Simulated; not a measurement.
# K2ThMo3O12: field gradients as cell or settings change

Aim: follow the field gradients at the nuclei of K2ThMo3O12 through further changes. The cell is a refined structure from the COD. Its positions were relaxed in an earlier run. Planned: a check of shift with algorithm with ecutwfc; a check of method with width; x stretched by -3 %; a check of symmetry.

Computed with an electronic-structure code (DFT, PBE, plane-wave PAW, default files, scalar-relativistic, as far as a step names no other, unless a step's input says otherwise).

1 further run of the same task is left out (it didn't finish).

## Step 1: Starting point

The structure is monoclinic, space group C2/c (No. 15). The conventional cell has a = 17.649 Å, b = 12.143 Å, c = 5.369 Å, α = 90.00°, β = 105.76°, γ = 90.00°. K (site symmetry 1) is surrounded by 8 O at 2.67 to 2.93 Å. Around Th (site symmetry 2) lie 8 O at 2.33 to 2.56 Å. Around Mo (site symmetry 2) lie 4 O at 1.73 to 1.83 Å. Around Mo (site symmetry 1) lie 4 O at 1.73 to 1.89 Å. Around O (site symmetry 1) lie 1 Mo at 1.89 Å and 2 Th at 2.45 to 2.56 Å. O (site symmetry 1) has 1 Mo at 1.73 Å as nearest neighbours. Around O (site symmetry 1) lie 1 Mo at 1.74 Å. Only part of the 10 independent sites is listed.

As a file:

```cif
data_structure
_symmetry_space_group_name_H-M 'C2/c'
_symmetry_Int_Tables_number 15
_cell_length_a 17.6490
_cell_length_b 12.1430
_cell_length_c 5.3688
_cell_angle_alpha 90.000
_cell_angle_beta 105.756
_cell_angle_gamma 90.000
_cell_volume 1107.37
loop_
_atom_site_label
_atom_site_type_symbol
_atom_site_symmetry_multiplicity
_atom_site_Wyckoff_symbol
_atom_site_fract_x
_atom_site_fract_y
_atom_site_fract_z
_atom_site_occupancy
K1 K 8 f 0.66729 0.87784 0.92286 1
Th1 Th 4 e 0.50000 0.37162 0.25000 1
Mo1 Mo 4 e 0.50000 0.14268 0.75000 1
Mo2 Mo 8 f 0.84300 0.88890 0.60170 1
O1 O 8 f 0.92573 0.96027 0.84854 1
O2 O 8 f 0.42567 0.06008 0.56456 1
O3 O 8 f 0.77465 0.97180 0.38840 1
O4 O 8 f 0.79290 0.79956 0.75007 1
O5 O 8 f 0.45754 0.22713 0.96078 1
O6 O 8 f 0.60926 0.68829 0.60130 1
```

The earlier run gave: gap on the mesh 3.57 eV, largest force 0.012 eV/Å, pressure 2.3 GPa.

Site by site (atoms counted from 1):

| site | atoms | first shell | V_zz (10²¹ V/m²) | η | C_Q (MHz) |
| --- | --- | --- | --- | --- | --- |
| K | 1, 2, 3, 4 | 8 O at 2.67–2.93 Å | 1.20 | 0.69 | 1.75 (³⁹K) |
| Th | 5, 6 | 8 O at 2.33–2.56 Å | -16.72 | 0.94 | – |
| Mo7 | 7, 8 | 4 O at 1.73–1.83 Å; also 2 O at 3.08 Å | 2.33 | 0.93 | -1.24 (⁹⁵Mo) |
| Mo9 | 9, 10, 11, 12 | 4 O at 1.73–1.89 Å; also 3 O at 2.77–3.09 Å | 6.24 | 0.72 | -3.32 (⁹⁵Mo) |
| O13 | 13, 14, 15, 16 | 1 Mo at 1.89 Å, 2 Th at 2.45–2.56 Å; also 1 Mo at 2.90 Å | 3.60 | 0.24 | -2.23 (¹⁷O) |
| O17 | 17, 18, 19, 20 | 1 Mo at 1.73 Å; also 2 K at 2.77–2.79 Å | -2.12 | 0.19 | 1.31 (¹⁷O) |
| O21 | 21, 22, 23, 24 | 1 Mo at 1.74 Å; also 2 K at 2.67–2.93 Å, 1 Mo at 2.77 Å | -2.35 | 0.38 | 1.45 (¹⁷O) |
| O25 | 25, 26, 27, 28 | 1 Mo at 1.73 Å; also 2 K at 2.75–2.79 Å | -2.24 | 0.25 | 1.38 (¹⁷O) |
| O29 | 29, 30, 31, 32 | 1 Mo at 1.83 Å, 1 Th at 2.33 Å, angle 136°; also 1 K at 2.76 Å, 1 Mo at 3.09 Å | 3.41 | 0.66 | -2.11 (¹⁷O) |
| O33 | 33, 34, 35, 36 | 1 Mo at 1.81 Å; also 1 Th at 2.39 Å, 1 K at 2.89 Å, 1 Mo at 3.08 Å | 2.99 | 0.94 | -1.85 (¹⁷O) |

Conventions: |V_zz| ≥ |V_yy| ≥ |V_xx|, η = (V_xx − V_yy)/V_zz, C_Q = eQV_zz/h. Quadrupole moments are those of Pyykkö's year-2017 table. A dash under C_Q marks elements without a common quadrupolar isotope.

## Step 2: A check on settings: kpoints.mp_grid.shift = [0.5, 0.5, 0.5], scf.algorithm = direct_min, basis.ecutwfc = 36.7 Ry

input.yaml reads:

```yaml
crystal:
  lattice:
    - [8.8245, -6.0715, 0.0]
    - [8.8245, 6.0715, 0.0]
    - [-1.4578505903, 0.0, 5.167077036]
  atoms:
    - { symbol: K, position: [0.7894477936, 0.5451293987, 0.4228644323] }
    - { symbol: K, position: [0.4548706013, 0.2105522064, 0.0771355677] }
    - { symbol: K, position: [0.2105522064, 0.4548706013, 0.5771355677] }
    - { symbol: K, position: [0.5451293987, 0.7894477936, 0.9228644323] }
    - { symbol: Th, position: [0.1283779527, 0.8716220473, 0.75] }
    - { symbol: Th, position: [0.8716220473, 0.1283779527, 0.25] }
    - { symbol: Mo, position: [0.3573240343, 0.6426759657, 0.25] }
    - { symbol: Mo, position: [0.6426759657, 0.3573240343, 0.75] }
    - { symbol: Mo, position: [0.9541028511, 0.7319014771, 0.1017025079] }
    - { symbol: Mo, position: [0.2680985229, 0.0458971489, 0.3982974921] }
    - { symbol: Mo, position: [0.0458971489, 0.2680985229, 0.8982974921] }
    - { symbol: Mo, position: [0.7319014771, 0.9541028511, 0.6017025079] }
    - { symbol: O, position: [0.9654656726, 0.8860028246, 0.3485362612] }
    - { symbol: O, position: [0.1139971754, 0.0345343274, 0.1514637388] }
    - { symbol: O, position: [0.0345343274, 0.1139971754, 0.6514637388] }
    - { symbol: O, position: [0.8860028246, 0.9654656726, 0.8485362612] }
    - { symbol: O, position: [0.365587704, 0.4857568791, 0.064555458] }
    - { symbol: O, position: [0.5142431209, 0.634412296, 0.435444542] }
    - { symbol: O, position: [0.634412296, 0.5142431209, 0.935444542] }
    - { symbol: O, position: [0.4857568791, 0.365587704, 0.564555458] }
    - { symbol: O, position: [0.8028471805, 0.7464465379, 0.8884038624] }
    - { symbol: O, position: [0.2535534621, 0.1971528195, 0.6115961376] }
    - { symbol: O, position: [0.1971528195, 0.2535534621, 0.1115961376] }
    - { symbol: O, position: [0.7464465379, 0.8028471805, 0.3884038624] }
    - { symbol: O, position: [0.9933399782, 0.5924610371, 0.2500702515] }
    - { symbol: O, position: [0.4075389629, 0.0066600218, 0.2499297485] }
    - { symbol: O, position: [0.0066600218, 0.4075389629, 0.7499297485] }
    - { symbol: O, position: [0.5924610371, 0.9933399782, 0.7500702515] }
    - { symbol: O, position: [0.2304080401, 0.6846747529, 0.460776627] }
    - { symbol: O, position: [0.3153252471, 0.7695919599, 0.039223373] }
    - { symbol: O, position: [0.7695919599, 0.3153252471, 0.539223373] }
    - { symbol: O, position: [0.6846747529, 0.2304080401, 0.960776627] }
    - { symbol: O, position: [0.9209751072, 0.2975495329, 0.1013028427] }
    - { symbol: O, position: [0.7024504671, 0.0790248928, 0.3986971573] }
    - { symbol: O, position: [0.0790248928, 0.7024504671, 0.8986971573] }
    - { symbol: O, position: [0.2975495329, 0.9209751072, 0.6013028427] }
kpoints:
  mp_grid: { grid: [2, 2, 4], shift: [0.5, 0.5, 0.5] }
scf:
  occupations: { method: fermi_dirac, width: 0.02 }
  algorithm: direct_min
hamiltonian:
  xc: pbe
  pseudopotentials: { kind: paw }
output:
  forces: true
  stress: true
  populations: true
  efg:
    quadrupole_moments_barn: { K: 0.0603, Mo: -0.022, O: -0.02558 }
    contact_densities: true
basis:
  ecutwfc: "36.7 Ry"
```

Run with:

```bash
dft run input.yaml --threads 1 --pin off --max-ram 3072MiB --backend cpu --events-out ev --progress --plain --runs-dir out
```

Log:

```text
Warning: RAYON_NUM_THREADS=1 ignored (pool sized by the plan → 1); use --threads N
Th: projections on atomic orbitals take those of the free atom [Xe 4f14 5d10] 5f0 6s2 6p6 6d2 7s2, of charge +0.00 (hamiltonian.pseudopotentials.projection_atoms); the dataset's partial waves leave at most 9.8e-5 of an orbital's norm unspanned inside its sphere
Mo, Th: output.efg is read without spin–orbit coupling, which moves field gradients at and beside such atoms by some per cent and up to a factor of two; PAW files take it under magnetization.noncollinear and magnetization.spin_orbit
Engine: dft, x86_64-unknown-linux-gnu
Pseudopotentials: kind: paw
Pseudopotential: K, paw, valence charge 9, recommended cutoff 420 eV (normal), K.paw
Pseudopotential: Th, paw, valence charge 12, recommended cutoff 420 eV (normal), Th.paw
Pseudopotential: Mo, paw, valence charge 14, recommended cutoff 420 eV (normal), Mo.paw
Pseudopotential: O, paw, valence charge 6, recommended cutoff 420 eV (normal), O.paw
Functional definition: PBE
  parameter kappa = 0.804
  parameter beta = 0.06672455060314922
  exchange = pbe_x(kappa = kappa, mu = beta*pi^2/3)
  correlation = pbe_c(beta = beta)
Crystal: 36 atoms, lattice volume = 553.683 Å³
Basis set: ecut = 499.3289376138798 eV, 14029 PW (Γ), exchange–correlation on 160×160×80 points (8 copies of the dense FFT grid, shifted against one another)
Bands: 180, of which v1, the nominal top of the filled ones, is band 144 counted from 1 (143 counted from 0)
Symmetry: 4 space group operations
Space group: C2/c (ITA 15), of the structure as read, at distance tolerance 8.2e-5 Å
k-points: 6 of 16
Non-local potential: K, projectors of the file, l = 0: 3, l = 1: 2, l = 2: 2
Non-local potential: Th, projectors of the file, l = 0: 3, l = 1: 2, l = 2: 2, l = 3: 3
Non-local potential: Mo, projectors of the file, l = 0: 3, l = 1: 2, l = 2: 2, l = 3: 1
Non-local potential: O, projectors of the file, l = 0: 2, l = 1: 2, l = 2: 1
PAW form: soft (Blöchl's): semilocal exchange-correlation on the pseudo side does not see the compensation charge
PAW one-centre angular grid: K, 110 points (default); XC on 64 Gauss nodes
PAW one-centre angular grid: Th, 590 points (default); XC on 64 Gauss nodes
PAW one-centre angular grid: Mo, 590 points (default); XC on 64 Gauss nodes
PAW one-centre angular grid: O, 110 points (default); XC on 64 Gauss nodes
Initial density: superposition of atomic densities (neutral atoms: chi_scale 0, normalization atom), corrected by the library's trained network
Initial wavefunctions: pseudopotential atomic-orbital guess
Functional: x = pbe(κ = 0.804, μ = 0.2195149727645171), c = pbe(β = 0.06672455060314922)
SCF iter   1: F=—  HF=-76000.153552 eV  |F-HF|=—  |Δ(HF+E_count)|=         —  Δρ=3.46e-3  dr2=6.18e-2  ethr=1.77e-3  ⟨swp⟩=7.0  Hψ=5039  notcnv=0
preconditioner: auto → Resta (q_TF=auto, 2.447 Å⁻¹)  ε∞=5.2  [insulator: Δε(μ)=3.666 eV  Ē_g=11.656 eV  σ=0.020 eV  W_gap=1.00  n_scr=134 (ndim 8)  ℏωp=23.8 eV  f_vac=0.100  D(μ)=0.00/eV (n_scr^D=0)  ε∞_Penn≈5.2]
SCF iter   2: F=—  HF=-76000.183736 eV  |F-HF|=—  |Δ(HF+E_count)|=   3.02e-2  Δρ=3.02e-3  dr2=4.72e-2  ethr=2.14e-5  ⟨swp⟩=8.0  Hψ=4117  notcnv=0
SCF iter   3: F=—  HF=-76000.174580 eV  |F-HF|=—  |Δ(HF+E_count)|=   9.16e-3  Δρ=1.29e-3  dr2=1.23e-2  ethr=1.64e-5  ⟨swp⟩=8.3  Hψ=3112  notcnv=0  defer=1
iter 4 solved again at ethr=1.50e-7 eV; its pass at ethr=4.27e-6 eV (dr2=4.32e-4 eV) is discarded
SCF iter   4: F=—  HF=-76000.171943 eV  |F-HF|=—  |Δ(HF+E_count)|=   2.64e-3  Δρ=1.92e-4  dr2=4.54e-4  ethr=1.50e-7  ⟨swp⟩=4.0  Hψ=4431  notcnv=0  defer=3
SCF iter   5: F=—  HF=-76000.171878 eV  |F-HF|=—  |Δ(HF+E_count)|=   6.57e-5  Δρ=7.66e-5  dr2=4.85e-5  ethr=1.50e-7  ⟨swp⟩=2.3  Hψ=1955  notcnv=0  defer=1
SCF iter   6: F=—  HF=-76000.171868 eV  |F-HF|=—  |Δ(HF+E_count)|=   9.18e-6  Δρ=1.63e-5  dr2=1.90e-6  ethr=1.68e-8  ⟨swp⟩=3.0  Hψ=1983  notcnv=0
SCF iter   7: F=—  HF=-76000.171868 eV  |F-HF|=—  |Δ(HF+E_count)|=   2.09e-7  Δρ=4.44e-6  dr2=1.54e-7  ethr=6.61e-10  ⟨swp⟩=3.8  Hψ=2406  notcnv=0
SCF iter   8: F=-76000.171868 eV  HF=-76000.171868 eV  |F-HF|=3.48e-9  |Δ(HF+E_count)|=   2.24e-8  Δρ=8.70e-7  dr2=4.12e-9  ethr=5.35e-11  ⟨swp⟩=3.0  Hψ=2252  notcnv=0
SCF 1 converged in 8 iterations: F = -76000.171868 eV  dr2 = 4.12e-9
  Residual-converged pass: ⟨swp⟩=3.0  Hψ=2480  notcnv=0  max |occ|·‖R‖ = 5.2e-6 eV (tolerance 6.7e-6 eV)  dr2=5.33e-9  dr2_onsite=1.94e-10  max |Δocc| = 0.0e0
SCF converged after 8 iterations
Stability not checked: this state was not tested for a lower state beside it, because a direct minimisation reached the state, and no test of it is asked (direct_minimisation; see scf.lower_state_search)
Free energy (F): -76000.171868 eV
Harris-Foulkes:  -76000.171868 eV  (|F-HF|=3.48e-9)
Internal energy: -76000.171868 eV  (E = F + TS)
E sigma→0 (E₀):  -76000.171868 eV
Fermi energy:    7.302542 eV
--- Per-component energies (eV) ---
[... 14 lines left out ...]
--- Forces (eV/Å), atoms counted from 1 ---
  atom   1  K      0.00117567     0.00006869    -0.00023606
  atom   2  K     -0.00117567     0.00006869     0.00023606
  atom   3  K     -0.00117567    -0.00006869     0.00023606
  atom   4  K      0.00117567    -0.00006869    -0.00023606
  atom   5  Th     0.00000000    -0.01025214     0.00000000
  atom   6  Th    -0.00000000     0.01025214     0.00000000
  atom   7  Mo    -0.00000000     0.00071163     0.00000000
  atom   8  Mo     0.00000000    -0.00071163     0.00000000
  atom   9  Mo    -0.00363566     0.00911033    -0.00553954
  atom  10  Mo     0.00363566     0.00911033     0.00553954
  atom  11  Mo     0.00363566    -0.00911033     0.00553954
  atom  12  Mo    -0.00363566    -0.00911033    -0.00553954
  atom  13  O      0.00338340    -0.00266237     0.00154152
  atom  14  O     -0.00338340    -0.00266237    -0.00154152
  atom  15  O     -0.00338340     0.00266237    -0.00154152
  atom  16  O      0.00338340     0.00266237     0.00154152
  atom  17  O     -0.00166622    -0.00292319     0.00033969
  atom  18  O      0.00166622    -0.00292319    -0.00033969
  atom  19  O      0.00166622     0.00292319    -0.00033969
  atom  20  O     -0.00166622     0.00292319     0.00033969
  atom  21  O      0.00601313     0.00103302    -0.00196200
  atom  22  O     -0.00601313     0.00103302     0.00196200
  atom  23  O     -0.00601313    -0.00103302     0.00196200
  atom  24  O      0.00601313    -0.00103302    -0.00196200
  atom  25  O     -0.00119635    -0.00263884     0.00125589
  atom  26  O      0.00119635    -0.00263884    -0.00125589
  atom  27  O      0.00119635     0.00263884    -0.00125589
  atom  28  O     -0.00119635     0.00263884     0.00125589
  atom  29  O     -0.00280788     0.00099490     0.00428371
  atom  30  O      0.00280788     0.00099490    -0.00428371
  atom  31  O      0.00280788    -0.00099490    -0.00428371
  atom  32  O     -0.00280788    -0.00099490     0.00428371
  atom  33  O     -0.00211161     0.00169134    -0.00150914
  atom  34  O      0.00211161     0.00169134     0.00150914
  atom  35  O      0.00211161    -0.00169134     0.00150914
  atom  36  O     -0.00211161    -0.00169134    -0.00150914
  max |Σ_I F_I| component: 1.52e-18 eV/Å
--- Stress (GPa, compression-positive) ---
        2.309000       0.000000      -0.063769
        0.000000       2.217254       0.000000
       -0.063769       0.000000       2.249316
  P = ⅓ Tr σ = 2.2585 GPa (22.585 kbar)
--- PAW observables at the nuclei: V_zz in 10²¹ V/m², potentials from the cell's mean, atoms counted from 1 ---
  atom   1  K  V_zz =    +1.199812   η = 0.6885   by run symmetry: allowed   C_q = +1.7494 MHz
            electrostatic potential = -2068.539561 V   contact ρ = 34766.623189 e/Å³
  atom   2  K  V_zz =    +1.199812   η = 0.6885   by run symmetry: allowed   C_q = +1.7494 MHz
            electrostatic potential = -2068.539561 V   contact ρ = 34766.623189 e/Å³
  atom   3  K  V_zz =    +1.199812   η = 0.6885   by run symmetry: allowed   C_q = +1.7494 MHz
            electrostatic potential = -2068.539561 V   contact ρ = 34766.623189 e/Å³
  atom   4  K  V_zz =    +1.199812   η = 0.6885   by run symmetry: allowed   C_q = +1.7494 MHz
            electrostatic potential = -2068.539561 V   contact ρ = 34766.623189 e/Å³
  atom   5  Th V_zz =   -16.726898   η = 0.9431   by run symmetry: allowed
            electrostatic potential = -20410.649098 V   contact ρ = 31074690.673141 e/Å³
  atom   6  Th V_zz =   -16.726898   η = 0.9431   by run symmetry: allowed
            electrostatic potential = -20410.649098 V   contact ρ = 31074690.673141 e/Å³
  atom   7  Mo V_zz =    +2.333689   η = 0.9299   by run symmetry: allowed   C_q = -1.2414 MHz
            electrostatic potential = -6346.792077 V   contact ρ = 595300.067889 e/Å³
  atom   8  Mo V_zz =    +2.333689   η = 0.9299   by run symmetry: allowed   C_q = -1.2414 MHz
            electrostatic potential = -6346.792077 V   contact ρ = 595300.067889 e/Å³
  atom   9  Mo V_zz =    +6.238879   η = 0.7239   by run symmetry: allowed   C_q = -3.3188 MHz
            electrostatic potential = -6346.449964 V   contact ρ = 595298.342062 e/Å³
  atom  10  Mo V_zz =    +6.238879   η = 0.7239   by run symmetry: allowed   C_q = -3.3188 MHz
            electrostatic potential = -6346.449964 V   contact ρ = 595298.342062 e/Å³
  atom  11  Mo V_zz =    +6.238879   η = 0.7239   by run symmetry: allowed   C_q = -3.3188 MHz
            electrostatic potential = -6346.449964 V   contact ρ = 595298.342062 e/Å³
  atom  12  Mo V_zz =    +6.238879   η = 0.7239   by run symmetry: allowed   C_q = -3.3188 MHz
            electrostatic potential = -6346.449964 V   contact ρ = 595298.342062 e/Å³
  atom  13  O  V_zz =    +3.617240   η = 0.2445   by run symmetry: allowed   C_q = -2.2373 MHz
            electrostatic potential = -622.314526 V   contact ρ = 2157.789210 e/Å³
  atom  14  O  V_zz =    +3.617240   η = 0.2445   by run symmetry: allowed   C_q = -2.2373 MHz
            electrostatic potential = -622.314526 V   contact ρ = 2157.789210 e/Å³
  atom  15  O  V_zz =    +3.617240   η = 0.2445   by run symmetry: allowed   C_q = -2.2373 MHz
            electrostatic potential = -622.314526 V   contact ρ = 2157.789210 e/Å³
  atom  16  O  V_zz =    +3.617240   η = 0.2445   by run symmetry: allowed   C_q = -2.2373 MHz
            electrostatic potential = -622.314526 V   contact ρ = 2157.789210 e/Å³
  atom  17  O  V_zz =    -2.119027   η = 0.1853   by run symmetry: allowed   C_q = +1.3107 MHz
            electrostatic potential = -622.909759 V   contact ρ = 2160.195451 e/Å³
  atom  18  O  V_zz =    -2.119027   η = 0.1853   by run symmetry: allowed   C_q = +1.3107 MHz
            electrostatic potential = -622.909759 V   contact ρ = 2160.195451 e/Å³
  atom  19  O  V_zz =    -2.119027   η = 0.1853   by run symmetry: allowed   C_q = +1.3107 MHz
            electrostatic potential = -622.909759 V   contact ρ = 2160.195451 e/Å³
  atom  20  O  V_zz =    -2.119027   η = 0.1853   by run symmetry: allowed   C_q = +1.3107 MHz
            electrostatic potential = -622.909759 V   contact ρ = 2160.195451 e/Å³
  atom  21  O  V_zz =    -2.354802   η = 0.3747   by run symmetry: allowed   C_q = +1.4565 MHz
            electrostatic potential = -622.713359 V   contact ρ = 2160.186748 e/Å³
  atom  22  O  V_zz =    -2.354802   η = 0.3747   by run symmetry: allowed   C_q = +1.4565 MHz
            electrostatic potential = -622.713359 V   contact ρ = 2160.186748 e/Å³
  atom  23  O  V_zz =    -2.354802   η = 0.3747   by run symmetry: allowed   C_q = +1.4565 MHz
            electrostatic potential = -622.713359 V   contact ρ = 2160.186748 e/Å³
  atom  24  O  V_zz =    -2.354802   η = 0.3747   by run symmetry: allowed   C_q = +1.4565 MHz
            electrostatic potential = -622.713359 V   contact ρ = 2160.186748 e/Å³
  atom  25  O  V_zz =    -2.240909   η = 0.2487   by run symmetry: allowed   C_q = +1.3861 MHz
            electrostatic potential = -622.653795 V   contact ρ = 2160.470243 e/Å³
  atom  26  O  V_zz =    -2.240909   η = 0.2487   by run symmetry: allowed   C_q = +1.3861 MHz
            electrostatic potential = -622.653795 V   contact ρ = 2160.470243 e/Å³
  atom  27  O  V_zz =    -2.240909   η = 0.2487   by run symmetry: allowed   C_q = +1.3861 MHz
            electrostatic potential = -622.653795 V   contact ρ = 2160.470243 e/Å³
  atom  28  O  V_zz =    -2.240909   η = 0.2487   by run symmetry: allowed   C_q = +1.3861 MHz
            electrostatic potential = -622.653795 V   contact ρ = 2160.470243 e/Å³
  atom  29  O  V_zz =    +3.415765   η = 0.6566   by run symmetry: allowed   C_q = -2.1127 MHz
            electrostatic potential = -622.700803 V   contact ρ = 2158.295674 e/Å³
  atom  30  O  V_zz =    +3.415765   η = 0.6566   by run symmetry: allowed   C_q = -2.1127 MHz
            electrostatic potential = -622.700803 V   contact ρ = 2158.295674 e/Å³
  atom  31  O  V_zz =    +3.415765   η = 0.6566   by run symmetry: allowed   C_q = -2.1127 MHz
            electrostatic potential = -622.700803 V   contact ρ = 2158.295674 e/Å³
  atom  32  O  V_zz =    +3.415765   η = 0.6566   by run symmetry: allowed   C_q = -2.1127 MHz
            electrostatic potential = -622.700803 V   contact ρ = 2158.295674 e/Å³
  atom  33  O  V_zz =    +3.000630   η = 0.9398   by run symmetry: allowed   C_q = -1.8560 MHz
            electrostatic potential = -622.497791 V   contact ρ = 2158.718962 e/Å³
  atom  34  O  V_zz =    +3.000630   η = 0.9398   by run symmetry: allowed   C_q = -1.8560 MHz
            electrostatic potential = -622.497791 V   contact ρ = 2158.718962 e/Å³
  atom  35  O  V_zz =    +3.000630   η = 0.9398   by run symmetry: allowed   C_q = -1.8560 MHz
            electrostatic potential = -622.497791 V   contact ρ = 2158.718962 e/Å³
  atom  36  O  V_zz =    +3.000630   η = 0.9398   by run symmetry: allowed   C_q = -1.8560 MHz
            electrostatic potential = -622.497791 V   contact ρ = 2158.718962 e/Å³
--- Band table (eV; the first three rows and the last of 6) ---
[... 4 lines left out ...]
--- Löwdin populations: 36 sites ---
  site symbol       q [e]
[... 36 lines left out ...]
  spilling = 0.004907 (of n_electrons = 288.000000)
```

Wall time 3.7 min (1 thread of an x86-64 CPU, shared host); peak memory 2.3 GiB.

State: gap on the mesh 3.64 eV, largest force 0.011 eV/Å, pressure 2.3 GPa.

Against step 1 (V_zz in 10²¹ V/m²):

```csv
site,atoms,"V_zz, PBE relaxed","V_zz, new settings","η, PBE relaxed","η, new settings"
K,"1, 2, 3, …",1.20,1.20,0.69,0.69
Th,"5, 6",-16.72,-16.73,0.94,0.94
Mo7,"7, 8",2.33,2.33,0.93,0.93
Mo9,"9, 10, 11, …",6.24,6.24,0.72,0.72
O13,"13, 14, 15, …",3.60,3.62,0.24,0.24
O17,"17, 18, 19, …",-2.12,-2.12,0.19,0.19
O21,"21, 22, 23, …",-2.35,-2.35,0.38,0.37
O25,"25, 26, 27, …",-2.24,-2.24,0.25,0.25
O29,"29, 30, 31, …",3.41,3.42,0.66,0.66
O33,"33, 34, 35, …",2.99,3.00,0.94,0.94
```

The sizes of the gradients above 0.15 moved by 0.1 % in the median, 0.4 % at the site that moves most (small gradients counted from 0.15; O13, 3.604 to 3.617). The free energy moved by -3.7 meV/atom.

(Continued in part 2 of 4.)
